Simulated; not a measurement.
# Cr3As (Fm-3m): notebook

One crystal, Cr3As, is run at these levels: PBEsol; tasks: phonons, elastic constants.

All numbers are computed with an electronic-structure code; they aren't measurements. Logs are shortened: lines on timing, memory, paths and dates and some standing lists are left out, and cuts for length are marked.

## (1) The crystal as given

It takes space group Fm-3m (No. 225, cubic). The conventional cell has a = 5.775 Å, b = 5.775 Å, c = 5.775 Å, α = 90.00°, β = 90.00°, γ = 90.00°. As (site symmetry m-3m) has 8 Cr at 2.50 Å as nearest neighbours. Around Cr (site symmetry m-3m) lie 8 Cr at 2.50 Å. Cr (site symmetry -43m) has 4 As at 2.50 Å and 4 Cr at 2.50 Å as nearest neighbours.

The cell comes from a database or a generator and needn't be the stable form of this composition.

## (2) Phonons, PBEsol, collinear spin, ferromagnetic start

File input.yaml:

```yaml
crystal:
  lattice:
    - [0.0, 2.88728, 2.88728]
    - [2.88728, 0.0, 2.88728]
    - [2.88728, 2.88728, 0.0]
  atoms:
    - { symbol: As, position: [0.0, 0.0, 0.0] }
    - { symbol: Cr, position: [0.5, 0.5, 0.5], spin: 3.0 }
    - { symbol: Cr, position: [0.75, 0.75, 0.75], spin: 3.0 }
    - { symbol: Cr, position: [0.25, 0.25, 0.25], spin: 3.0 }
hamiltonian:
  xc: pbesol
  pseudopotentials: { kind: paw }
magnetization:
  spin_polarized: true
kpoints:
  mp_grid: { grid: [8, 8, 8] }
scf:
  occupations: { method: fermi_dirac, width: 0.05 }
phonons:
  method: dfpt
```

Potentials or basis: built-in PAW.

The run is started by

```console
dft run input.yaml --threads 2 --pin off --max-ram 5632MiB --backend cpu --events-out ev --progress --plain --runs-dir out
```

Log:

```text
Warning: RAYON_NUM_THREADS=2 ignored (pool sized by the plan → 2); use --threads N
zone centre: on kpoints.mp_grid the ground state, and the responses unless they are solved on pairs of k-points, stand on 59 of the mesh's 512 k-points, reduced under 8 symmetry operations, with k and −k counted as one. Each operation leaves every solved displacement unchanged or reverses it
Engine: dft, aarch64-unknown-linux-gnu
Pseudopotentials: kind: paw
Pseudopotential: As, paw, valence charge 15, recommended cutoff 420 eV (normal), As.paw
Pseudopotential: Cr, paw, valence charge 14, recommended cutoff 420 eV (normal), Cr.paw
Functional definition: PBEsol
  exchange = pbesol_x
  correlation = pbesol_c
Crystal: 4 atoms, lattice volume = 48.139 Å³
Basis set: ecut = 420 eV, 941 PW (Γ), exchange–correlation on 60×60×60 points (8 copies of the dense FFT grid, shifted against one another)
Bands: 40, of which v1, the nominal top of the filled ones, is band 29 counted from 1 (28 counted from 0)
Symmetry: 48 space group operations
Space group: Fm-3m (ITA 225), of the structure as read, at distance tolerance 3.6e-5 Å
Magnetic group: BNS 225.116 (UNI 1618), of the structure as read, at distance tolerance 3.6e-5 Å
k-points: 29 of 512
Non-local potential: As, projectors of the file, l = 0: 2, l = 1: 2, l = 2: 3, l = 3: 1
Non-local potential: Cr, projectors of the file, l = 0: 3, l = 1: 2, l = 2: 3, l = 3: 1
PAW form: soft (Blöchl's): semilocal exchange-correlation on the pseudo side does not see the compensation charge
PAW frozen core: As, regenerated for the run's functional, and the local potential with it (the file was generated under x = pbe(κ = 0.804, μ = 0.2195149727645171), c = pbe(β = 0.06672455060314922))
PAW frozen core: Cr, regenerated for the run's functional, and the local potential with it (the file was generated under x = pbe(κ = 0.804, μ = 0.2195149727645171), c = pbe(β = 0.06672455060314922))
PAW one-centre angular grid: As, 590 points (default); XC on 64 Gauss nodes
PAW one-centre angular grid: Cr, 590 points (default); XC on 64 Gauss nodes
[... 21 lines left out ...]
SCF iter   7: F=—  HF=-14860.287702 eV  |F-HF|=—  |Δ(HF+E_count)|=  5.28e-11  Δρ=7.71e-7 (↑7.71e-7 ↓6.32e-7)  dr2=1.01e-9  dr2_m=3.32e-11  M=-0.575 μB ∫|m|=3.550 μB  β_m=0.88  ethr=1.00e-12  ⟨swp⟩=1.5  Hψ=4651  notcnv=0  recentre
SCF iter   8: F=—  HF=-14860.287702 eV  |F-HF|=—  |Δ(HF+E_count)|=  3.64e-11  Δρ=1.52e-7 (↑1.52e-7 ↓8.68e-8)  dr2=3.39e-11  dr2_m=6.36e-13  M=-0.575 μB ∫|m|=3.550 μB  β_m=0.94  ethr=1.00e-12  ⟨swp⟩=1.5  Hψ=4581  notcnv=0
SCF iter   9: F=-14860.287702 eV  HF=-14860.287702 eV  |F-HF|=0.00e0  |Δ(HF+E_count)|=  1.82e-12  Δρ=2.08e-8 (↑2.08e-8 ↓1.87e-8)  dr2=9.47e-13  dr2_m=3.57e-15  M=-0.575 μB ∫|m|=3.550 μB  ethr=1.00e-12  ⟨swp⟩=3.0  Hψ=13752  notcnv=0
SCF 2 converged in 9 iterations: F = -14860.287702 eV  dr2 = 9.47e-13
DFPT response loops at Γ: preconditioner auto → Kerker (q_TF=auto, 2.806 Å⁻¹) (partly filled bands, converged f_vac=0.000); β = 1.00, the filter's whole step (`scf.mixing.beta` (0.30) is not read by the response loops under this deck's `scf.mixing.preconditioner`; to damp them name `kerker` or `kerker_dos`, under which they read `scf.mixing.beta`, and type it under 1.00, their step now; both keys bind the ground state too); Broyden in place of MSR1
SCF converged after 9 iterations
Magnetization: -0.5746 μB (28.2127 up, 28.7873 down)
Absolute magnetization: 3.5455 μB (∫|ρ↑−ρ↓|, with the PAW one-centre terms)
Spin contamination: 0.9755 ħ² per cell (⟨S²⟩ above its minimum at these occupations)
Per-site moments (μB) at R_I (Å): [(0.027614685509824214, 1.0314388539834778), (1.3449140313249133, 1.0314388539834778), (-0.9424408714225089, 1.0314388539834778), (-0.9424408714225089, 1.0314388539834778)]
Free energy (F): -14860.287702 eV
Harris-Foulkes:  -14860.287702 eV  (|F-HF|=0.00e0)
Internal energy: -14860.245190 eV  (E = F + TS)
E sigma→0 (E₀):  -14860.266446 eV
Entropy (-TS):   -0.042512 eV (-10.628 meV/atom)
Fermi energy:    19.488583 eV
--- Per-component energies (eV) ---
  E_band       = -533.242348
  E_kinetic    = 1144.054906
  E_local      = -4680.021388  (includes V_loc(G=0)·N_el)
  E_nonlocal   = -419.311163
  E_hartree    = 2268.804591
  E_xc         = -497.765342
  E_vxc        = -616.468115  (∫ρ·V_xc dr)
  E_paw        = -5302.902572  (= ΣΔE_a)
  E_vpaw       = -499.106872  (= ΣTr[D̂ρ^β])
  E_aug_tail   = 0.001081  (compensation charges beyond the density's cutoff)
  E_ewald      = -7374.551731
  E_core_change = 1.446427  (= ΣΔE_core)
  E_smearing   = -0.042512  (= −TS)
  E_closure    = 0.000000  (closes the sum)
  Σ components = -14860.287702   (vs F -14860.287702, Δ=0.00e0)
--- Band table (eV; the first three rows and the last of 118) ---
  k-point 0 ↑: bands = ["-52.5921", "-51.1081", "-51.0712", "-24.1089", "-24.1089", "-24.1089", "-22.7013", "-22.7013", "-22.7013", "-22.5394", "-22.5394", "-22.5394", "-16.9746", "-16.9746", "-16.9746", "-16.9672", "-16.9672", "5.6981", "14.7182", "14.7182", "14.7182", "15.8232", "15.8232", "17.4395", "17.4395", "17.4395", "19.7175", "20.3362", "20.3362", "20.8248", "20.8248", "20.8248", "21.5067", "21.5067", "23.1741", "23.1741", "23.1741"]
  k-point 1 ↑: bands = ["-52.5912", "-51.1073", "-51.0729", "-24.1112", "-24.1112", "-24.1097", "-22.6943", "-22.6943", "-22.6883", "-22.5532", "-22.5442", "-22.5442", "-16.9756", "-16.9748", "-16.9748", "-16.9670", "-16.9670", "5.8498", "14.2876", "14.5884", "14.5884", "16.1451", "16.1451", "17.3361", "17.4149", "17.4149", "20.2823", "20.2823", "20.3215", "20.3959", "20.5772", "20.5772", "21.4677", "21.4677", "23.2976", "23.2976", "23.5883"]
  k-point 2 ↑: bands = ["-52.5891", "-51.1047", "-51.0778", "-24.1168", "-24.1168", "-24.1109", "-22.6755", "-22.6755", "-22.6585", "-22.5855", "-22.5578", "-22.5578", "-16.9780", "-16.9754", "-16.9754", "-16.9665", "-16.9665", "6.2508", "13.4016", "14.4219", "14.4219", "16.8048", "16.8048", "17.1248", "17.3993", "17.3993", "19.8882", "20.0010", "20.0010", "20.2502", "20.2502", "21.2112", "21.2112", "21.4874", "22.6250", "23.5292", "23.5292"]
  k-point 58 ↓: bands = ["-52.0809", "-52.0809", "-51.1328", "-23.7747", "-23.6895", "-23.6507", "-23.6507", "-23.5213", "-23.5195", "-22.6115", "-22.6115", "-22.5737", "-16.9724", "-16.9724", "-16.9702", "-16.9531", "-16.9524", "7.1677", "13.3127", "13.3127", "14.5536", "16.0810", "17.2470", "17.2470", "17.7850", "18.1616", "18.1616", "18.5358", "19.1264", "20.4115", "20.4327", "20.4327", "20.5716", "21.0173", "21.0173", "21.5729", "24.9377"]
--- Phonons (Γ-DFPT): 3 representative perturbations + reference, on 59 of 512 k-points (Σ response iterations 9) ---
  k mesh reduced under 8 symmetry operations, with k and −k counted as one. Each operation leaves every solved displacement unchanged or reverses it
  ASR residual: 7.467e-4 → 0.000e0 eV/Å²; symmetrization residual: 5.919e-7 eV/Å²
  ASR residual per site (eV/Å²): 1.03e-5 4.10e-4 7.47e-4 7.47e-4
  Γ frequencies (cm⁻¹): -121.08 -121.08 -121.08 0.00 0.00 0.00 240.04 240.04 240.04 260.23 260.23 260.23
  non-analytic LO–TO correction: not included (Born effective charges unavailable; polar crystals: no LO–TO splitting at Γ)
```

It took 49 s on 2 threads of Arm Neoverse V2, shared host; peak memory 0.94 GiB.

What came out:

```
Free energy                   : -14860.2877 eV
Band gap on the k mesh        : none (metal or under the smearing width)
Net moment                    : -0.57 μB per cell
Absolute moment               : 3.55 μB per cell
Site moments                  : As +0.03; Cr +1.34, -0.94 μB
Highest phonon frequency at Γ : 260 cm⁻¹
Most unstable mode            : 121i cm⁻¹
```

Levels at points of the mesh, in eV from the Fermi level:
Spin up:
```
             k point  band 26  band 27  band 28  band 29  band 30  band 31  band 32  band 33
  (0.00, 0.00, 0.00)    -2.05     0.23     0.85     0.85     1.34     1.34     1.34     2.02
 (0.00, 0.00, -0.50)    -1.35    -0.33    -0.11    -0.11     0.38     0.38     1.19     1.19
(0.00, -0.50, -0.50)    -1.52    -1.38    -0.45     0.16     0.16     0.96     1.34     1.64
(-0.50, 0.00, -0.50)    -1.52    -1.38    -0.45     0.16     0.16     0.96     1.34     1.64
```
Spin down:
| k point | band 26 | band 27 | band 28 | band 29 | band 30 | band 31 | band 32 | band 33 |
| --- | --- | --- | --- | --- | --- | --- | --- | --- |
| (0.00, 0.00, 0.00) | -1.49 | 0.34 | 0.45 | 0.45 | 0.45 | 1.31 | 1.31 | 1.70 |
| (0.00, 0.00, -0.50) | -1.83 | -0.96 | -0.92 | -0.92 | 1.03 | 1.03 | 1.41 | 1.52 |
| (0.00, -0.50, -0.50) | -1.95 | -0.62 | -0.62 | 0.01 | 0.28 | 0.98 | 1.14 | 1.25 |
| (-0.50, 0.00, -0.50) | -1.95 | -0.62 | -0.62 | 0.01 | 0.28 | 0.98 | 1.14 | 1.25 |

Phonon frequencies in cm⁻¹ (negative: imaginary):
| q point | frequencies |
| --- | --- |
| (0.000, 0.000, 0.000) | -121 -121 -121 0 0 0 240 240 240 260 260 260 |

Caveat: some modes are imaginary; the PAW data sets come from PBE, with cores solved anew for the run's functional, which leaves a small shift of forces and pressure.

## (3) Elastic constants, PBEsol, collinear spin, ferromagnetic start

input.yaml, as its differences from that of step 2:

```diff
@@ -19,3 +19,7 @@
   occupations: { method: fermi_dirac, width: 0.05 }
-phonons:
-  method: dfpt
+output:
+  forces: true
+  stress: true
+elastic:
+  mode: clamped_ion
+  stencil: two_point
```

Potentials or basis: built-in PAW.

The run is started by

```console
dft run input.yaml --threads 2 --pin off --max-ram 5632MiB --backend cpu --events-out ev --progress --plain --runs-dir out
```

It took 61 s on 2 threads of Arm Neoverse V2, shared host; peak memory 0.58 GiB.

It converged, with:

```yaml
Free_energy: -14860.2877 eV
Pressure: -3.9 GPa
Band_gap_on_the_k_mesh: none (metal or under the smearing width)
Net_moment: -0.57 μB per cell
Absolute_moment: 3.55 μB per cell
Site_moments: As +0.03; Cr +1.34, -0.94 μB
Clamped-ion_elastic_constants_C11_C12_C44: 109, 118, 57 GPa
Voigt_bulk_modulus: 115 GPa
```

Levels at points of the mesh, in eV from the Fermi level:
Spin up:
```tsv
k point	band 25	band 26	band 27	band 28	band 29	band 30	band 31	band 32
(0.00, 0.00, 0.00)	-2.05	-2.05	0.23	0.85	0.85	1.34	1.34	1.34
(0.00, 0.00, -0.50)	-1.35	-1.35	-0.33	-0.11	-0.11	0.38	0.38	1.19
(0.00, -0.50, -0.50)	-2.01	-1.52	-1.38	-0.45	0.16	0.16	0.96	1.34
```
Spin down:
| k point | band 26 | band 27 | band 28 | band 29 | band 30 | band 31 | band 32 | band 33 |
| --- | --- | --- | --- | --- | --- | --- | --- | --- |
| (0.00, 0.00, 0.00) | -1.49 | 0.34 | 0.45 | 0.45 | 0.45 | 1.31 | 1.31 | 1.70 |
| (0.00, 0.00, -0.50) | -1.83 | -0.96 | -0.92 | -0.92 | 1.03 | 1.03 | 1.41 | 1.52 |
| (0.00, -0.50, -0.50) | -1.95 | -0.62 | -0.62 | 0.01 | 0.28 | 0.98 | 1.14 | 1.25 |

Elastic tensor in Voigt notation (GPa, ions clamped, in the Cartesian axes of the cell as first typed):
```
109 118 118   0   0   0
118 109 118   0   0   0
118 118 109   0   0   0
  0   0   0  57   0   0
  0   0   0   0  57   0
  0   0   0   0   0  57
```

Caveat: the cell is more than 3 GPa from zero pressure, which shifts response properties; the elastic tensor has a negative eigenvalue, so either the cell is unstable as it stands or the mesh is too thin; the PAW data sets come from PBE, with cores solved anew for the run's functional, which leaves a small shift of forces and pressure.
